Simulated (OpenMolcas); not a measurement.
# Ir⁶⁺ among point charges: CASSCF and CASPT2 levels and susceptibility, part 2 of 2

How does a field of 6 point charges split the states of Ir⁶⁺, and what χT follows?

OpenMolcas 26.06; ANO-RCC-VTZP, DKH2, active space 3 electrons in 5 orbitals (5d), orbitals: per spin and parity. Surroundings: 6 point charges of -1.7 e arranged as an octahedron (Oh), 2.26 Å from the ion. Earlier steps stand in the parts before.

### Step 6. CASPT2: IPEA 0.25, imaginary shift 0.1 (closed shells correlated: 5s 5p)

a.inp

```
>>> COPY JOB001 $Project.JobIph
&CASPT2
Multistate=10 1 2 3 4 5 6 7 8 9 10
NoMult
Frozen=14 16
IPEA=0.25
Imaginary=0.1
MaxIter=60
WThr=0.0 0.3 0.05
PrWF=0.5
NoMix
>>> COPY JOB002 $Project.JobIph
&CASPT2
Multistate=40 1 2 3 4 5 6 7 8 9 10 11 12 13 14 15 16 17 18 19 20 21 22
23 24 25 26 27 28 29 30 31 32 33 34 35 36 37 38 39 40
NoMult
Frozen=14 16
IPEA=0.25
Imaginary=0.1
MaxIter=60
WThr=0.0 0.3 0.05
PrWF=0.5
NoMix
```

What it wrote:

```text
Orbital specifications:
      -----------------------

      Symmetry species                           1   2
                                                ag  au
      Frozen orbitals                           14  16
      Inactive orbitals                          1   3
      Active orbitals                            5   0
      Secondary orbitals                        22  23
      Deleted orbitals                           0   0
      Number of basis functions                 42  42
Type of calculation                        SS-CASPT2
      Fock operator                              state-specific
      IPEA shift                                 0.25
      Real shift                                 0.00
      Imaginary shift                            0.10
      The input orbitals will be transformed to quasi-canonical
Reference energy:      -17816.8535460189
      E2 (Non-variational):      -0.2316977252
      Shift correction:          -0.0000552521
      E2 (Variational):          -0.2317529773
      Total energy:          -17817.0852989961
      Residual norm:              0.0000003109
      Reference weight:           0.96728
      Contributions to the CASPT2 correlation energy
      Active & Virtual Only:         -0.0141343653
      One Inactive Excited:          -0.1082198263
      Two Inactive Excited:          -0.1093435337
Reference energy:      -17816.8384274856
      E2 (Non-variational):      -0.2336357257
      Shift correction:          -0.0000573768
      E2 (Variational):          -0.2336931025
      Total energy:          -17817.0721205881
      Residual norm:              0.0000005491
      Reference weight:           0.96661
      Contributions to the CASPT2 correlation energy
      Active & Virtual Only:         -0.0146563908
      One Inactive Excited:          -0.1092475812
      Two Inactive Excited:          -0.1097317537
::    CASPT2 Root  1     Total energy: -17817.08529900
::    CASPT2 Root  2     Total energy: -17817.07212059
::    CASPT2 Root  3     Total energy: -17817.07276860
::    CASPT2 Root  4     Total energy: -17817.07229828
::    CASPT2 Root  5     Total energy: -17817.05936263
::    CASPT2 Root  6     Total energy: -17817.05999332
::    CASPT2 Root  7     Total energy: -17817.05992676
::    CASPT2 Root  8     Total energy: -17817.01214386
::    CASPT2 Root  9     Total energy: -17817.01175511
::    CASPT2 Root 10     Total energy: -17817.01169986
Orbital specifications:
      -----------------------

      Symmetry species                           1   2
                                                ag  au
      Frozen orbitals                           14  16
      Inactive orbitals                          1   3
      Active orbitals                            5   0
      Secondary orbitals                        22  23
      Deleted orbitals                           0   0
      Number of basis functions                 42  42
Type of calculation                        SS-CASPT2
      Fock operator                              state-specific
      IPEA shift                                 0.25
      Real shift                                 0.00
      Imaginary shift                            0.10
      The input orbitals will be transformed to quasi-canonical
Reference energy:      -17816.7723885183
      E2 (Non-variational):      -0.2422562292
      Shift correction:          -0.0000719266
      E2 (Variational):          -0.2423281558
      Total energy:          -17817.0147166741
      Residual norm:              0.0000002906
      Reference weight:           0.96406
      Contributions to the CASPT2 correlation energy
      Active & Virtual Only:         -0.0215463455
      One Inactive Excited:          -0.1100565619
      Two Inactive Excited:          -0.1106533218
Reference energy:      -17816.7723885183
      E2 (Non-variational):      -0.2422258593
      Shift correction:          -0.0000718861
      E2 (Variational):          -0.2422977454
      Total energy:          -17817.0146862638
      Residual norm:              0.0000002904
      Reference weight:           0.96408
      Contributions to the CASPT2 correlation energy
      Active & Virtual Only:         -0.0215464481
      One Inactive Excited:          -0.1100262657
      Two Inactive Excited:          -0.1106531455
::    CASPT2 Root  1     Total energy: -17817.01471667
::    CASPT2 Root  2     Total energy: -17817.01468626
::    CASPT2 Root  3     Total energy: -17817.01327444
::    CASPT2 Root  4     Total energy: -17817.01321530
::    CASPT2 Root  5     Total energy: -17817.01323623
::    CASPT2 Root  6     Total energy: -17817.00932011
::    CASPT2 Root  7     Total energy: -17817.00495998
::    CASPT2 Root  8     Total energy: -17817.00503612
::    CASPT2 Root  9     Total energy: -17817.00508913
::    CASPT2 Root 10     Total energy: -17816.99331040
::    CASPT2 Root 11     Total energy: -17816.99397151
::    CASPT2 Root 12     Total energy: -17816.99394459
::    CASPT2 Root 13     Total energy: -17816.99145778
::    CASPT2 Root 14     Total energy: -17816.99145779
::    CASPT2 Root 15     Total energy: -17816.99143625
::    CASPT2 Root 16     Total energy: -17816.98482114
::    CASPT2 Root 17     Total energy: -17816.98483263
::    CASPT2 Root 18     Total energy: -17816.98428755
::    CASPT2 Root 19     Total energy: -17816.98428216
::    CASPT2 Root 20     Total energy: -17816.98428861
::    CASPT2 Root 21     Total energy: -17816.97562784
::    CASPT2 Root 22     Total energy: -17816.97568350
::    CASPT2 Root 23     Total energy: -17816.97567809
::    CASPT2 Root 24     Total energy: -17816.97182633
::    CASPT2 Root 25     Total energy: -17816.97188210
::    CASPT2 Root 26     Total energy: -17816.97187434
::    CASPT2 Root 27     Total energy: -17816.96132889
::    CASPT2 Root 28     Total energy: -17816.96140419
::    CASPT2 Root 29     Total energy: -17816.93450160
::    CASPT2 Root 30     Total energy: -17816.93169020
```

This run took 9.3 s in all on 1 thread of Intel Xeon Platinum 8488C (Sapphire Rapids), shared host.

SS-CASPT2: lowest energy less the reference's lowest, -0.2318 hartree; reference weights 0.960 to 0.967.

States without spin-orbit coupling:

| state | degeneracy | E (cm-1) | free-ion L (%) |
| --- | --- | --- | --- |
| 4A2 | 1 | 0 | F (100) |
| 4T2 | 3 | 2832 | F (100) |
| 4T1 | 3 | 5605 | F (99) |
| 2E | 2 | 15494 | G (82) |
| 2T1 | 3 | 15815 | G (79) |
| 4T1 | 3 | 16117 | P (99) |
| 2A1 | 1 | 16675 | G (100) |
| 2T2 | 3 | 17617 | G (94) |
| 2T1 | 3 | 20094 | H (56) |
| 2T2 | 3 | 20597 | H (80) |
| 2E | 2 | 22051 | H (61) |
| 2T1 | 3 | 22170 | P (55) |
| 2T1 | 3 | 24062 | H (86) |
| 2T2 | 3 | 24897 | D (76) |
| 2E | 2 | 27200 | D (56) |
| 2A2 | 1 | 33096 | F (100) |
| 2T2 | 3 | 33720 | F (99) |
| 2T1 | 3 | 34823 | F (98) |
| 2E | 2 | 52967 | D (100) |
| 2T2 | 3 | 53872 | D (99) |

With spin-orbit coupling:

```
E (cm-1)  Degeneracy  Label  2S+1               g
       0           4     Γ8     4                
    8150           4     Γ8     4                
    9300           2     Γ7     4  1.13 1.13 1.13
   14230           2     Γ6     4  2.85 2.85 2.85
   14500           4     Γ8     4                
   15220           2     Γ7     4  2.99 2.99 2.99
   16700           4     Γ8     4                
   17610           4     Γ8     2                
   18940           2     Γ6     2  4.24 4.24 4.24
   19240           4     Γ8     2                
   20290           2     Γ6     4  2.10 2.10 2.10
   27390           2     Γ6     2  1.97 1.97 1.97
   27450           4     Γ8     2                
   28640           2     Γ7     2  2.77 2.77 2.77
   29110           4     Γ8     2                
   29560           4     Γ8     2                
   29900           2     Γ6     2  3.70 3.70 3.70
   30010           2     Γ7     4  2.56 2.56 2.56
   30230           4     Γ8     4                
   35110           4     Γ8     2                
   35880           2     Γ6     2  1.26 1.26 1.26
   37380           4     Γ8     2                
   37800           2     Γ7     2  3.85 3.85 3.85
   39010           4     Γ8     2
```

Powder χT (cm³ K/mol): 0.11 at 2 K, 0.11 at 5 K, 0.11 at 10 K, 0.11 at 20 K, 0.11 at 50 K, 0.11 at 100 K, 0.12 at 150 K, 0.12 at 200 K, 0.12 at 250 K, 0.13 at 300 K.

### Step 7. The methods side by side

A. CASSCF
B. SS-CASPT2, IPEA 0.25, imaginary shift 0.1 (closed shells correlated: 5s 5p)

| method | ground state | first state of that spin (cm-1) | first gap with spin-orbit (cm-1) | χT at 300 K |
| --- | --- | --- | --- | --- |
| A | 4A2 | 4T2 3318 | 7821.6 | 0.12 |
| B | 4A2 | 4T2 2832 | 8150.5 | 0.13 |

### Step 8. Results

This closing draws on all 2 parts.

| quantity | value |
| --- | --- |
| method | SS-CASPT2, IPEA 0.25, imaginary shift 0.1 (closed shells correlated: 5s 5p) |
| spin-free ground state | 4A2, 1-fold in its orbital part |
| first state of the same spin within the active space | 4T2 at 2830 cm⁻¹ |
| lowest level | 4-fold Γ8 |
| next level | 8150.5 cm⁻¹ |
| χT at 300 K | 0.13 cm³ K/mol |
| effective moment at 300 K | 1.00 μB |

Cost by method:

| method | time of its own steps | time with the reference |
| --- | --- | --- |
| A. CASSCF | 12 s | 12 s |
| B. SS-CASPT2, IPEA 0.25, imaginary shift 0.1, +5s 5p | 9.3 s | 21 s |

Times are of one thread on a shared host.

**Reading.** The spin-free ground state (4A2) comes to 100 % from free-ion F terms and keeps the highest spin of the shell. χT at 300 K is 0.13, against 1.88 cm³ K/mol for the spin alone, so spin-orbit coupling lowers it. CASPT2 does not keep the components of a term degenerate, and the means are used. The field of point charges can differ much from that of real complexes. Point charges carry no covalency, so the field is a model and not that of real ligands.
